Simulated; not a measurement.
# CH4AlFO2: one molecule under many settings

Aim: run CH4AlFO2 under a spread of inputs, and see what each costs and gives.

Program: an electronic-structure code, Gaussian basis. Level of theory: the settings change from run to run. These are calculated values, not measurements.

## Step 1: The relaxed structure

An earlier PBE0-D4 in a triple-zeta def2 set relaxation fixed the geometry.

9 atoms, charge 0, spin multiplicity 1.

Atoms are counted from 1 here; the program's logs count them from 0.

Bond lengths: O1–Al2 1.687 Å, O1–H6 0.957 Å, Al2–O3 1.702 Å, Al2–H7 1.563 Å, O3–C4 1.353 Å, C4–F5 1.394 Å, C4–H8 1.096 Å, C4–H9 1.096 Å. Angles: Al2–O1–H6 120.9°, O1–Al2–O3 123.0°, O1–Al2–H7 120.5°, O3–Al2–H7 116.5°, Al2–O3–C4 135.5°, O3–C4–F5 110.9°, O3–C4–H8 111.1°, O3–C4–H9 111.2°, F5–C4–H8 106.2°, F5–C4–H9 106.2°, H8–C4–H9 110.9°.

## Step 2: wB97X/aug-cc-pVDZ

This run has charge -1, multiplicity 2, the search for lower states set to light.

Input file in.yaml:

```yaml
crystal:
  periodic: [false, false, false]
  atoms:
    - {symbol: O, position_ang: [-0.166375, 0.846134, 2.039267]}
    - {symbol: Al, position_ang: [1.038192, 0.363021, 0.961908]}
    - {symbol: O, position_ang: [0.700671, -0.265941, -0.582851]}
    - {symbol: C, position_ang: [-0.419864, -0.527556, -1.294294]}
    - {symbol: F, position_ang: [-1.561057, -0.196582, -0.565842]}
    - {symbol: H, position_ang: [-1.092039, 0.776282, 1.804864]}
    - {symbol: H, position_ang: [2.546933, 0.481197, 1.353641]}
    - {symbol: H, position_ang: [-0.501961, -1.595783, -1.523734]}
    - {symbol: H, position_ang: [-0.456098, 0.072927, -2.210058]}
basis:
  gaussian: {orbitals: aug-cc-pVDZ}
total_charge: -1
magnetization: {spin_polarized: true, initial_magnetization: 1}
hamiltonian: {xc: {name: wB97X}}
scf: {lower_state_search: light}
output: {forces: true}
```

Command:

```console
$ dft run in.yaml --threads 2 --pin off --events-out ev --progress --plain --max-ram 4352MiB
```

Standard output, shortened:

```text
Functional definition: wB97X
  name "wB97X"
  cite "Chai & Head-Gordon, J. Chem. Phys. 128, 084106 (2008) doi:10.1063/1.2834918"
  cite "Becke, J. Chem. Phys. 107, 8554 (1997) doi:10.1063/1.475007"
[...]
  # The coefficients of nought are those of the uniform gas.
[...]
      + exact_x_lr(omega)
[...]
      + integral(e_c_pw_opposite_spin*poly(b97_u_opposite, 1, cos1, cos2, cos3, cos4))
1348 factors; their error is unknown
550 factors; integrals over basis functions are off by at most 7.9e-6 eV
[...]
mean field -14510.95000861 eV, -533.2675769411 hartree, gradient 6.2e-6 eV, S^2 0.750406; 6 other end points of the search recorded, 0 dependent functions left out
[...]
reference -14510.95002446 eV, -533.2675775238 hartree; 25, 24 occupied and 130, 131 virtual orbitals, 1348 factors
Total energy: -14510.95002446 eV, -533.2675775238 hartree
Atom 0 at    -0.166375     0.846134     2.039267 Å, force    -0.888777     0.620947     0.596268 eV/Å
Atom 1 at     1.038192     0.363021     0.961908 Å, force     1.081660    -0.770119     0.452890 eV/Å
Atom 2 at     0.700671    -0.265941    -0.582851 Å, force    -0.235869    -0.001492    -1.040905 eV/Å
Atom 3 at    -0.419864    -0.527556    -1.294294 Å, force     0.696476    -0.168140    -0.084962 eV/Å
Atom 4 at    -1.561057    -0.196582    -0.565842 Å, force    -0.654426     0.241308     0.304600 eV/Å
Atom 5 at    -1.092039     0.776282     1.804864 Å, force     0.021243    -0.066930     0.009903 eV/Å
Atom 6 at     2.546933     0.481197     1.353641 Å, force     0.065451     0.249047    -0.056255 eV/Å
Atom 7 at    -0.501961    -1.595783    -1.523734 Å, force    -0.030318    -0.256958     0.011655 eV/Å
Atom 8 at    -0.456098     0.072927    -2.210058 Å, force    -0.055440     0.152336    -0.193195 eV/Å
Dipole moment:    -1.084337     1.684109    -1.165413 e Å
```

Wall time 1.9 min (2 threads of Arm Neoverse V2, shared host); peak memory 0.95 GiB.

Largest force 1.403 eV/Å, ⟨S²⟩ 0.750.

## Step 3: PBEsol/aug-cc-pVDZ

Set apart from the defaults: unrestricted orbitals.

Changes to in.yaml since step 2:

```diff
@@ -14,6 +14,4 @@
   gaussian: {orbitals: aug-cc-pVDZ}
-total_charge: -1
-magnetization: {spin_polarized: true, initial_magnetization: 1}
-hamiltonian: {xc: {name: wB97X}}
-scf: {lower_state_search: light}
+magnetization: {spin_polarized: true, initial_magnetization: 0}
+hamiltonian: {xc: {name: PBEsol}}
 output: {forces: true}
```

Same command.

Standard output, shortened:

```text
Functional definition: PBEsol
  name "PBEsol"
  cite "Perdew et al., Phys. Rev. Lett. 100, 136406 (2008) doi:10.1103/PhysRevLett.100.136406"
  cite "Perdew, Burke & Ernzerhof, Phys. Rev. Lett. 77, 3865 (1996) doi:10.1103/PhysRevLett.77.3865"
  parent pbesol
[...]
1338 factors; their error is unknown
[...]
mean field -14462.06692137 eV, -531.4711566195 hartree, gradient 6.1e-5 eV, S^2 0.000000; 0 other end points of the search recorded, 0 dependent functions left out
[...]
reference -14462.06698388 eV, -531.4711589164 hartree; 24, 24 occupied and 131, 131 virtual orbitals, 1338 factors
Total energy: -14462.06698388 eV, -531.4711589164 hartree
Atom 0 at    -0.166375     0.846134     2.039267 Å, force    -0.053120     0.386464     0.929718 eV/Å
Atom 1 at     1.038192     0.363021     0.961908 Å, force     0.674421     0.030341     0.116236 eV/Å
Atom 2 at     0.700671    -0.265941    -0.582851 Å, force     0.316315    -0.299023    -0.700294 eV/Å
Atom 3 at    -0.419864    -0.527556    -1.294294 Å, force     0.258668     0.008023     0.038798 eV/Å
Atom 4 at    -1.561057    -0.196582    -0.565842 Å, force    -0.660573     0.174175     0.378780 eV/Å
Atom 5 at    -1.092039     0.776282     1.804864 Å, force    -0.727778    -0.061422    -0.199619 eV/Å
Atom 6 at     2.546933     0.481197     1.353641 Å, force     0.258068     0.018312     0.065464 eV/Å
Atom 7 at    -0.501961    -1.595783    -1.523734 Å, force    -0.046113    -0.593538    -0.123491 eV/Å
Atom 8 at    -0.456098     0.072927    -2.210058 Å, force    -0.019890     0.336668    -0.505593 eV/Å
Dipole moment:    -0.024496    -0.116662    -0.283888 e Å
```

Run time: 4.7 s. Hardware: 2 threads of Arm Neoverse V2, shared host.

Largest force 1.008 eV/Å, dipole 1.48 D, ⟨S²⟩ 0.000.

## Step 4: B97M-V/aug-pcseg-2

Options: charge +1, multiplicity 2, restricted open-shell orbitals, atoms shaken by 0.03 Å, relativity set to scalar.

Input file in.yaml:

```yaml
crystal:
  periodic: [false, false, false]
  atoms:
    - {symbol: O, position_ang: [-0.144634, 0.805311, 2.011741]}
    - {symbol: Al, position_ang: [1.057707, 0.327912, 0.973180]}
    - {symbol: O, position_ang: [0.716920, -0.266238, -0.592234]}
    - {symbol: C, position_ang: [-0.405626, -0.555211, -1.319639]}
    - {symbol: F, position_ang: [-1.628848, -0.166213, -0.564536]}
    - {symbol: H, position_ang: [-1.048088, 0.739522, 1.784350]}
    - {symbol: H, position_ang: [2.587882, 0.471909, 1.338546]}
    - {symbol: H, position_ang: [-0.556791, -1.611804, -1.574646]}
    - {symbol: H, position_ang: [-0.451749, 0.115042, -2.199986]}
basis:
  gaussian: {orbitals: aug-pcseg-2}
total_charge: 1
magnetization: {spin_polarized: false, initial_magnetization: 1}
hamiltonian: {xc: {name: B97M-V}, pseudopotentials: {relativity: scalar}}
output: {forces: true}
```

The command is unchanged.

Standard output, shortened:

```text
Functional definition: B97M-V
  name "B97M-V"
  cite "Mardirossian & Head-Gordon, J. Chem. Phys. 142, 074111 (2015) doi:10.1063/1.4907719"
  cite "Becke, J. Chem. Phys. 107, 8554 (1997) doi:10.1063/1.475007"
  cite "Vydrov & Van Voorhis, J. Chem. Phys. 133, 244103 (2010) doi:10.1063/1.3521275"
  # Of w^i u^j: cxij and so on, Table III.
[...]
  gx(w, u) = cx00 + cx01*u + cx02*u^2 + (cx10 + cx11*u)*w
  gss(w, u) = css00 + css02*u^2 + css10*w + (css32*w^3 + css42*w^4)*u^2
  gos(w, u) = cos00 + cos01*u + cos03*u^3 + cos10*w + cos32*w^3*u^2
[...]
      + integral(e_c_pw_mod_opposite_spin*gos(b97_w_opposite, b97_u_opposite)) + vv10(b, c)
1349 factors; their error is unknown
[...]
mean field -14517.88935069 eV, -533.5225930591 hartree, gradient 2.4e-5 eV, S^2 0.750000; 9 other end points of the search recorded, 0 dependent functions left out
[...]
Total energy: -14517.88943945 eV, -533.5225963209 hartree
Relativity: scalar
Atom 0 at    -0.144634     0.805311     2.011741 Å, force     0.383447     0.073927     0.688465 eV/Å
Atom 1 at     1.057707     0.327912     0.973180 Å, force     2.028085     0.267998     0.684267 eV/Å
Atom 2 at     0.716920    -0.266238    -0.592234 Å, force    -2.103169    -0.955100    -2.307890 eV/Å
Atom 3 at    -0.405626    -0.555211    -1.319639 Å, force    -1.163261     1.642453     2.706405 eV/Å
Atom 4 at    -1.628848    -0.166213    -0.564536 Å, force     2.499155    -0.866020    -1.363158 eV/Å
Atom 5 at    -1.048088     0.739522     1.784350 Å, force    -1.629273     0.167189    -0.170714 eV/Å
Atom 6 at     2.587882     0.471909     1.338546 Å, force    -0.408034    -0.109052    -0.139705 eV/Å
Atom 7 at    -0.556791    -1.611804    -1.574646 Å, force     0.260260     0.118263    -0.055712 eV/Å
Atom 8 at    -0.451749     0.115042    -2.199986 Å, force     0.132792    -0.339657    -0.041959 eV/Å
Dipole moment:     0.153162    -0.209286    -0.409258 e Å
```

It took 2.5 min on 2 threads of Arm Neoverse V2, shared host; peak memory 1.6 GiB.

Largest force 3.373 eV/Å.

## Step 5: B97/cc-pVTZ-DK

Set apart from the defaults: charge +1, multiplicity 2.

Input file in.yaml:

```yaml
crystal:
  periodic: [false, false, false]
  atoms:
    - {symbol: O, position_ang: [-0.166375, 0.846134, 2.039267]}
    - {symbol: Al, position_ang: [1.038192, 0.363021, 0.961908]}
    - {symbol: O, position_ang: [0.700671, -0.265941, -0.582851]}
    - {symbol: C, position_ang: [-0.419864, -0.527556, -1.294294]}
    - {symbol: F, position_ang: [-1.561057, -0.196582, -0.565842]}
    - {symbol: H, position_ang: [-1.092039, 0.776282, 1.804864]}
    - {symbol: H, position_ang: [2.546933, 0.481197, 1.353641]}
    - {symbol: H, position_ang: [-0.501961, -1.595783, -1.523734]}
    - {symbol: H, position_ang: [-0.456098, 0.072927, -2.210058]}
basis:
  gaussian: {orbitals: cc-pVTZ-DK}
total_charge: 1
magnetization: {spin_polarized: true, initial_magnetization: 1}
hamiltonian: {xc: {name: B97}}
output: {forces: true}
```

Launched as before.

Standard output, shortened:

```text
Functional definition: B97
  name "B97"
  cite "Becke, J. Chem. Phys. 107, 8554 (1997) doi:10.1063/1.475007"
[...]
      + integral(e_c_pw_opposite_spin*poly(b97_u_opposite, cos0, cos1, cos2))
1169 factors; their error is unknown
[...]
mean field -14519.44567008 eV, -533.5797867418 hartree, gradient 3.8e-6 eV, S^2 0.758215; 5 other end points of the search recorded, 0 dependent functions left out
[...]
reference -14519.44569913 eV, -533.5797878094 hartree; 24, 23 occupied and 186, 187 virtual orbitals, 1169 factors
Total energy: -14519.44569913 eV, -533.5797878094 hartree
Relativity: scalar
Atom 0 at    -0.166375     0.846134     2.039267 Å, force    -0.689661     0.105321     0.202254 eV/Å
Atom 1 at     1.038192     0.363021     0.961908 Å, force     2.374665     0.684118     1.825916 eV/Å
Atom 2 at     0.700671    -0.265941    -0.582851 Å, force    -1.335118    -1.021218    -2.575967 eV/Å
Atom 3 at    -0.419864    -0.527556    -1.294294 Å, force    -0.671683     0.894153     2.138007 eV/Å
Atom 4 at    -1.561057    -0.196582    -0.565842 Å, force     0.798673    -0.272218    -0.609036 eV/Å
Atom 5 at    -1.092039     0.776282     1.804864 Å, force    -0.615595     0.098242     0.193228 eV/Å
Atom 6 at     2.546933     0.481197     1.353641 Å, force    -0.222179    -0.059877    -0.156731 eV/Å
Atom 7 at    -0.501961    -1.595783    -1.523734 Å, force     0.171640    -0.515901    -0.385224 eV/Å
Atom 8 at    -0.456098     0.072927    -2.210058 Å, force     0.189258     0.087379    -0.632446 eV/Å
Dipole moment:    -0.015688    -0.211671    -0.513785 e Å
```

Wall time 45 s (2 threads of Arm Neoverse V2, shared host); peak memory 0.92 GiB.

Largest force 3.076 eV/Å, ⟨S²⟩ 0.758.

## Step 6: MP2/def2-TZVP

Set apart from the defaults: coordinates scaled by 0.92, relativity set to scalar.

Input file in.yaml:

```yaml
crystal:
  periodic: [false, false, false]
  atoms:
    - {symbol: O, position_ang: [-0.153065, 0.778444, 1.876126]}
    - {symbol: Al, position_ang: [0.955137, 0.333980, 0.884955]}
    - {symbol: O, position_ang: [0.644617, -0.244665, -0.536223]}
    - {symbol: C, position_ang: [-0.386275, -0.485351, -1.190751]}
    - {symbol: F, position_ang: [-1.436172, -0.180855, -0.520575]}
    - {symbol: H, position_ang: [-1.004676, 0.714179, 1.660475]}
    - {symbol: H, position_ang: [2.343178, 0.442702, 1.245349]}
    - {symbol: H, position_ang: [-0.461804, -1.468121, -1.401836]}
    - {symbol: H, position_ang: [-0.419610, 0.067093, -2.033253]}
basis:
  gaussian: {orbitals: def2-TZVP}
hamiltonian: {xc: {name: HF}, pseudopotentials: {relativity: scalar}}
correlation: {method: mp2}
```

The command is unchanged.

Standard output:

```text
Functional definition: HF
  name "HF"
  cite "Fock, Z. Phys. 61, 126 (1930) doi:10.1007/BF01340294"
  parent pbe
  exchange = exact_x
  correlation = 0
1249 factors; integrals over basis functions are off by at most 8.8e-4 eV
mean field evaluation 1: about -14472.8323 eV, gradient 5.4e1 eV
mean field evaluation 2: about -14473.0569 eV, gradient 5.4e1 eV
mean field evaluation 4: about -14477.8874 eV, gradient 3.3e0 eV
mean field evaluation 8: about -14477.9294 eV, gradient 2.8e-1 eV
mean field -14477.92967424 eV, -532.0541020351 hartree, gradient 2.1e-6 eV, S^2 0.000000; 0 other end points of the search recorded, 0 dependent functions left out
9 core orbitals not correlated: weight in the atoms' cores, before any rotation towards them, 1.000 or more for the frozen orbitals, at most 0.000 for the correlated occupied ones
reference -14477.92967424 eV, -532.0541020351 hartree; 15, 15 occupied and 161, 161 virtual orbitals, 1249 factors
second order -25.58467705 eV of doubles, -0.00000000 eV of singles
Total energy: -14503.51435129 eV, -532.9943215748 hartree
Relativity: scalar
```

It took 2.3 s on 2 threads of Arm Neoverse V2, shared host.

[end of part 1 of 2]
